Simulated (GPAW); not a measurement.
Here is a GPAW 26.7.0 calculation.

run.py

```python
from ase import Atoms
from ase.filters import FrechetCellFilter
from ase.io import write
from ase.optimize import BFGS
from ase.units import GPa
from gpaw import GPAW, PW, setup_paths

setup_paths.insert(0, '.')

atoms = Atoms(['Te', 'Nb'],
              cell=[[3.7029743866, 0.0, 0.0],
                    [-1.8514871933, 3.2068698884, 0.0],
                    [0.0, 0.0, 3.694211]],
              scaled_positions=[[0.6666666667, 0.3333333333, 0.0],
                                [0.0, 0.0, 0.5]],
              pbc=True)

calc = GPAW(mode=PW(600),
            xc='PBEsol',
            kpts={'size': (7, 7, 6), 'gamma': True},
            occupations={'name': 'fermi-dirac', 'width': 0.05},
            nbands=20,
            convergence={'density': 1e-05, 'forces': 0.0001},
            maxiter=150,
            txt='gpaw.txt')
atoms.calc = calc
opt = BFGS(FrechetCellFilter(atoms, scalar_pressure=10 * GPa), trajectory='relax.traj', logfile='-')
done = opt.run(fmax=0.02, steps=60)
calc.write('gs.gpw')
write('result.traj', atoms)
print('Converged:', done)
print('Cell:', atoms.cell.cellpar().round(4))
print('Volume:', round(atoms.get_volume(), 4))
print(atoms.get_scaled_positions().round(5))
```

Potentials or basis: PAW data sets generated in the run's folder for this functional, pw.

Command:

```sh
$ gpaw-setup -f PBEsol Nb Te
$ OMP_NUM_THREADS=1 python run.py
```

Task: Estimate the band gap on the k mesh.

Result: None (metal or under the smearing width).

Task: What does it give for the relaxed cell?

Result: a = 3.521 Å, b = 3.521 Å, c = 3.630 Å, α = 90.00°, β = 90.00°, γ = 120.00°.

Step by step:
| step | energy change (eV) | largest force (eV/Å) | pressure (GPa) | volume (Å³) |
| --- | --- | --- | --- | --- |
| 1 | 0.0000 | 0.0000 | -6.10 | 43.87 |
| 2 | -0.0424 | 0.0000 | -0.36 | 41.85 |
| 3 | 0.0563 | 0.0000 | 11.68 | 38.81 |
| 4 | 0.0312 | 0.0000 | 9.96 | 39.15 |
| 5 | 0.0238 | 0.0000 | 9.44 | 39.23 |
| 6 | 0.0222 | 0.0000 | 9.16 | 39.18 |
| 7 | 0.0304 | 0.0000 | 9.65 | 39.04 |
| 8 | 0.0350 | 0.0000 | 9.97 | 38.96 |

Caveat: the real-space grid changes only in steps as the cell moves. The run has no spin-orbit coupling, so splittings on Te are missing.

Run time: the PBEsol cell relaxation behind this (2 atoms in its input) took 95 s of wall time on one thread of Arm Neoverse V2. The host was shared with other jobs.
